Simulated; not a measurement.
# BaGe2Rh2: densities and their differences

For BaGe2Rh2 at its listed geometry, this session asks how the density differs from that of free atoms, which states sit where, how expansion changes the bonding charge, how the functional moves the density and how the density follows a moved atom.

Method: DFT PBE, scalar-relativistic, plane waves, PAW.

## (1) The starting structure

It takes space group I4/mmm (No. 139, tetragonal). The conventional cell has a = 4.185 Å, b = 4.185 Å, c = 12.329 Å, α = 90.00°, β = 90.00°, γ = 90.00°. Around Ba (site symmetry 4/mmm) lie 8 Ge at 3.49 Å and 8 Rh at 3.73 Å. Around Ge (site symmetry 4mm) lie 4 Rh at 2.43 Å. Rh (site symmetry -4m2) is surrounded by 4 Ge at 2.43 Å.

Coordinates:

```xyz
5
Lattice="0.0000 -4.1849 0.0000 4.1849 0.0000 0.0000 -2.0925 2.0925 6.1643" Properties=species:S:1:pos:R:3 pbc="T T T"
Ba    0.0000    0.0000    0.0000
Ge    2.0925   -2.0925    1.8426
Ge    0.0000    0.0000    4.3216
Rh    0.0000   -2.0925    3.0821
Rh    2.0925    0.0000    3.0821
```

The structure comes from the Materials Project (structure only).

## (2) Self-consistent density

input.yaml reads:

```yaml
crystal:
  lattice:
    - [0.0, -4.1849371524, 0.0]
    - [4.1849371524, 0.0, 0.0]
    - [-2.0924685762, 2.0924685762, 6.1642525621]
  atoms:
    - { symbol: Ba, position: [0.0, 0.0, 0.0] }
    - { symbol: Ge, position: [0.64945952, 0.64945952, 0.29891904] }
    - { symbol: Ge, position: [0.35054048, 0.35054048, 0.70108096] }
    - { symbol: Rh, position: [0.75, 0.25, 0.5] }
    - { symbol: Rh, position: [0.25, 0.75, 0.5] }
basis:
  ecutwfc: 420
  fft_grid_basis: typed
kpoints:
  mp_grid: { grid: [8, 8, 8] }
hamiltonian:
  xc: pbe
  pseudopotentials: { kind: paw }
scf:
  occupations: { method: gaussian, width: 0.05 }
output:
  forces: true
  stress: true
  eigenvalues: true
  bader: true
  write_density: true
  volumetric_format: npy
  elf: true
```

Launch:

```sh
> dft run input.yaml --threads 2 --pin off --max-ram 4096MiB --backend cpu --events-out ev --progress --plain --runs-dir out
```

Log, shortened:

```text
Warning: RAYON_NUM_THREADS=2 ignored (pool sized by the plan → 2); use --threads N
[...]
Pseudopotentials: kind: paw
Pseudopotential: Ba, paw, valence charge 10, recommended cutoff 420 eV (normal), Ba.paw
Pseudopotential: Ge, paw, valence charge 14, recommended cutoff 420 eV (normal), Ge.paw
Pseudopotential: Rh, paw, valence charge 17, recommended cutoff 420 eV (normal), Rh.paw
Functional definition: PBE
[...]
Crystal: 5 atoms, lattice volume = 107.959 Å³
Basis set: ecut = 420 eV, 2097 PW (Γ), exchange–correlation on 60×60×96 points (8 copies of the dense FFT grid, shifted against one another)
Bands: 44, of which v1, the nominal top of the filled ones, is band 36 counted from 1 (35 counted from 0)
Symmetry: 16 space group operations
Space group: I4/mmm (ITA 139), of the structure as read, at distance tolerance 4.8e-5 Å
k-points: 59 of 512
[...]
SCF iter   1: F=—  HF=-27349.010342 eV  |F-HF|=—  |Δ(HF+E_count)|=         —  Δρ=2.51e-3  dr2=1.83e-2  ethr=1.77e-3  ⟨swp⟩=8.2  Hψ=11002  notcnv=0  defer=16
[...]
SCF iter   7: F=-27349.010659 eV  HF=-27349.010659 eV  |F-HF|=4.09e-9  |Δ(HF+E_count)|=   2.49e-7  Δρ=3.89e-6  dr2=1.72e-8  ethr=1.39e-10  ⟨swp⟩=9.5  Hψ=13748  notcnv=0
[...]
SCF converged after 7 iterations
Free energy (F): -27349.010659 eV
[...]
E sigma→0 (E₀):  -27349.009923 eV
Entropy (-TS):   -0.001472 eV (-0.294 meV/atom)
Fermi energy:    12.940445 eV
[...]
--- Forces (eV/Å), atoms counted from 1 ---
  atom   1  Ba    -0.00000000    -0.00000000     0.00000000
  atom   2  Ge    -0.00000000     0.00000000    -0.41825346
  atom   3  Ge     0.00000000     0.00000000     0.41825346
  atom   4  Rh    -0.00000000     0.00000000    -0.00000000
  atom   5  Rh     0.00000000     0.00000000     0.00000000
[...]
--- Stress (GPa, compression-positive) ---
        2.216239       0.000000       0.000000
        0.000000       2.216239       0.000000
        0.000000       0.000000       0.901221
  P = ⅓ Tr σ = 1.7779 GPa (17.779 kbar)
--- Band table (eV; the first three rows and the last of 59) ---
[...]
--- Bader charges: 5 sites ---
  site symbol  charge [e]  shift [e]
     0     Ba      1.2450     0.0000
     1     Ge     -0.0791     0.0006
     2     Ge     -0.0791     0.0006
     3     Rh     -0.5434     0.0006
     4     Rh     -0.5434     0.0006
  estimated error of the sums over rays = 5.2e-4 e
```

It took 49 s on 2 threads of Arm Neoverse N1, shared host; peak memory 0.53 GiB.

## (3) The fields of the base run

Axes a, b and c in the maps are those of this run's conventional cell (a, b, c = 4.185, 4.185, 12.329 Å).

Density in a lattice plane of the grid's cell (edges 4.18 and 12.33 Å, at 0.000 of the third edge), which holds Ba and Ge and Rh.

Ten even steps from '0' (0.03 e/Å³) to '9' (48.61 e/Å³):
```
00000000
00000000
00000000
00000000
00013100
00000000
90000000
00000000
00000000
00000000
00000000
00000000
90000000
00000000
00013100
00000000
00000000
00000000
00000000
00000000
```
Columns run along the first of these edges and rows up along the second, over one cell in 8 and 20 even steps from the bottom left corner. Atoms in the plane (fractional): Ba at (0.00, 0.00), Ge at (0.00, 0.65), Ge at (0.00, 0.35), Rh at (0.50, 0.75), Rh at (0.50, 0.25).

ELF in the same plane.

Ten even steps from ' ' (0.01) to '@' (0.87):
```
%%@@##      ##@@
**==  ..::..  ==
    ..::::::..  
..::::++##++::::
----::%%%%%%::--
::--==++##++==--
  ..++--::--++..
::==**--::--**==
####==..  ..==##
====..      ..==
####==..  ..==##
::==**--::--**==
  ..++--::--++..
::--==++##++==--
----::%%%%%%::--
..::::++##++::::
    ..::::::..  
**==  ..::..  ==
%%@@##      ##@@
  **@@..  ..@@**
```
Columns run along the first of these edges and rows up along the second, over one cell in 8 and 20 even steps from the bottom left corner. Atoms in the plane (fractional): Ba at (0.00, 0.00), Ge at (0.00, 0.65), Ge at (0.00, 0.35), Rh at (0.50, 0.75), Rh at (0.50, 0.25).

Both are smooth fields of the valence electrons: close to the nuclei they are not physical.

The highest ELF values outside the cores: 0.66 beside Ge, off the lines to its neighbours, 1.3 Å from Ge.

The reference for the deformation density is the superposition of neutral spherical atoms (taken from a run stopped after its first cycle, not shown).

Deformation density: the crystal less neutral atoms. These are valence pseudo-densities (PAW): inside the atomic spheres they are not the true ones.

Deformation density in a lattice plane of the grid's cell (edges 4.18 and 4.18 Å, at 0.500 of the third edge), which holds Rh.

Values in 10⁻³ e/Å³, 12 rows by 12 columns:
```
  30.78  -50.42 -116.33  -15.50 -116.33  -50.42   30.78   40.01   28.35   21.61   28.35   40.01
   8.57 -116.33 -354    8.89 -354 -116.33    8.57   28.35    8.61   -3.21    8.61   28.35
  13.85  -15.50    8.89 -144.29    8.89  -15.50   13.85   21.61   -3.21  -16.97   -3.21   21.61
   8.57 -116.33 -354    8.89 -354 -116.33    8.57   28.35    8.61   -3.21    8.61   28.35
  30.78  -50.42 -116.33  -15.50 -116.33  -50.42   30.78   40.01   28.35   21.61   28.35   40.01
  42.85   30.78    8.57   13.85    8.57   30.78   42.85   30.78    8.57   13.85    8.57   30.78
  30.78   40.01   28.35   21.61   28.35   40.01   30.78  -50.42 -116.33  -15.50 -116.33  -50.42
   8.57   28.35    8.61   -3.21    8.61   28.35    8.57 -116.33 -354    8.89 -354 -116.33
  13.85   21.61   -3.21  -16.97   -3.21   21.61   13.85  -15.50    8.89 -144.29    8.89  -15.50
   8.57   28.35    8.61   -3.21    8.61   28.35    8.57 -116.33 -354    8.89 -354 -116.33
  30.78   40.01   28.35   21.61   28.35   40.01   30.78  -50.42 -116.33  -15.50 -116.33  -50.42
  42.85   30.78    8.57   13.85    8.57   30.78   42.85   30.78    8.57   13.85    8.57   30.78
```
Columns run along the first of these edges and rows up along the second, over one cell in 12 and 12 even steps from the bottom left corner. Atoms in the plane (fractional): Rh at (0.75, 0.25), Rh at (0.25, 0.75).

- Ge–Rh (2.43 Å): Δρ is +0.09 e/Å³ at the midpoint, where it peaks: covalent bond charge.
- Ba–Ge (3.49 Å): Δρ is about zero at the midpoint.
- In all about 0.20 e an atom is rearranged against the free atoms.
- Bader charges: Ba +1.25, Ge −0.08 and Rh −0.54 e.

## (4) Densities by energy window

The windows are set from the levels of the base run, in eV from its Fermi level.

Changes to input.yaml since step 2:

```diff
@@ -21,9 +21,28 @@
   occupations: { method: gaussian, width: 0.05 }
+  n_extra_bands: 6
 output:
   forces: true
-  stress: true
+  stress: false
   eigenvalues: true
-  bader: true
-  write_density: true
+  bader: false
+  write_density: false
   volumetric_format: npy
-  elf: true
+  band_densities:
+    - { e_range: [-0.25, 0.25] }
+    - { e_range: [-1.2, 0.0] }
+    - { e_range: [0.0, 1.2] }
+    - { e_range: [-5.17, -3.44] }
+    - { e_range: [-3.44, -1.72] }
+    - { e_range: [-10.29, -8.35] }
+    - { e_range: [-13.7, -12.96] }
+  dos:
+    e_range: [-30, 8]
+    de: 0.02
+    method: { smearing: { sigma: 0.03, scheme: gaussian } }
+    projected: { site_lists: { Ba: [Ba], Ge: [Ge], Rh: [Rh] } }
+checkpoint:
+  read: start.run
+  write: ck
+  compress: false
+  write_wavefunctions: false
+  write_every: 100000
```

Launch:

```sh
> dft run input.yaml --threads 2 --pin off --max-ram 4096MiB --backend cpu --events-out ev --progress --plain --runs-dir out
```

Log, shortened:

```text
Warning: RAYON_NUM_THREADS=2 ignored (pool sized by the plan → 2); use --threads N
scf.n_extra_bands = 6 over 36 filled bands (N_el = 72.0): the run solves 42 bands
[...]
[... 5 set-up lines as earlier in the session ...]
[...]
Crystal: 5 atoms, lattice volume = 107.959 Å³
Basis set: ecut = 420 eV, 2097 PW (Γ), exchange–correlation on 60×60×96 points (8 copies of the dense FFT grid, shifted against one another)
Bands: 42, of which v1, the nominal top of the filled ones, is band 36 counted from 1 (35 counted from 0)
[... 2 set-up lines as earlier in the session ...]
[...]
  atom   1  Ba    -0.00000000    -0.00000000     0.00000000
  atom   2  Ge    -0.00000000     0.00000000    -0.41826242
  atom   3  Ge     0.00000000     0.00000000     0.41826242
  atom   4  Rh    -0.00000000     0.00000000    -0.00000000
  atom   5  Rh     0.00000000     0.00000000     0.00000000
[...]
--- Band table (eV; the first three rows and the last of 59) ---
[...]
--- Band densities, each state counted as filled ---
  window                                       electrons  max residual (eV)  cut levels
  e_range: [-0.25, 0.25]                        0.597656             1.1e-4           0
  e_range: [-1.2, 0]                            2.562500             2.3e-6           0
  e_range: [0, 1.2]                             3.785156             9.4e-5           0
  e_range: [-5.17, -3.44]                       7.625000             1.3e-6           0
  e_range: [-3.44, -1.72]                      10.812500             1.3e-6           0
  e_range: [-10.29, -8.35]                      4.000000             7.7e-7           0
  e_range: [-13.7, -12.96]                      6.000000             2.2e-6           0
```

It took 24 s on 2 threads of Arm Neoverse N1, shared host; peak memory 0.52 GiB.

```
window (eV from the Fermi level)                                        what it holds  electrons a cell                        main Löwdin character
               −13.7 to −13.0 eV  a separate group of bands (semicore or deep states)              6.00                                 Ba 5p (95 %)
                −10.3 to −8.3 eV                            a separate group of bands              4.00  Ge 4s (65 %), Rh 4d (15 %) and Rh 5s (10 %)
                 −5.2 to −3.4 eV         the lower third of the occupied valence band              7.62                Rh 4d (60 %) and Ge 4p (30 %)
                 −3.4 to −1.7 eV        the middle third of the occupied valence band             10.81                Rh 4d (75 %) and Ge 4p (20 %)
                  −1.2 to 0.0 eV         the filled states just under the Fermi level              2.56                Rh 4d (50 %) and Ge 4p (40 %)
               −0.25 to +0.25 eV                        the states at the Fermi level              0.60                Ge 4p (50 %) and Rh 4d (40 %)
                  0.0 to +1.2 eV           the empty states just over the Fermi level              3.79                Ge 4p (45 %) and Rh 4d (45 %)
```

Density of the states at the Fermi level, scaled to one electron a cell, in a lattice plane of the grid's cell (edges 4.18 and 4.18 Å, at 0.500 of the third edge), which holds Rh.

Values in 10⁻³ per Å³, 12 rows by 12 columns:
```
  3.94   8.49  26.82  38.21  26.82   8.49   3.94   2.98   2.87   2.97   2.87   2.98
  5.68  26.82  66.96  94.54  66.96  26.82   5.68   2.87   2.66   2.66   2.66   2.87
  6.76  38.21  94.54 152.47  94.54  38.21   6.76   2.97   2.66   2.64   2.66   2.97
  5.68  26.82  66.96  94.54  66.96  26.82   5.68   2.87   2.66   2.66   2.66   2.87
  3.94   8.49  26.82  38.21  26.82   8.49   3.94   2.98   2.87   2.97   2.87   2.98
  2.67   3.94   5.68   6.76   5.68   3.94   2.67   3.94   5.68   6.76   5.68   3.94
  3.94   2.98   2.87   2.97   2.87   2.98   3.94   8.49  26.82  38.21  26.82   8.49
  5.68   2.87   2.66   2.66   2.66   2.87   5.68  26.82  66.96  94.54  66.96  26.82
  6.76   2.97   2.66   2.64   2.66   2.97   6.76  38.21  94.54 152.47  94.54  38.21
  5.68   2.87   2.66   2.66   2.66   2.87   5.68  26.82  66.96  94.54  66.96  26.82
  3.94   2.98   2.87   2.97   2.87   2.98   3.94   8.49  26.82  38.21  26.82   8.49
  2.67   3.94   5.68   6.76   5.68   3.94   2.67   3.94   5.68   6.76   5.68   3.94
```
Columns run along the first of these edges and rows up along the second, over one cell in 12 and 12 even steps from the bottom left corner. Atoms in the plane (fractional): Rh at (0.75, 0.25), Rh at (0.25, 0.75).

Löwdin projections on the PAW files' atomic orbitals give Ge 4p (50 %) and Rh 4d (40 %). In space (atomic cells sized by Bader volumes) the density divides as Rh about 50 %, Ge about 30 % and Ba about 15 %. 

(Part 1 of 2 ends here.)
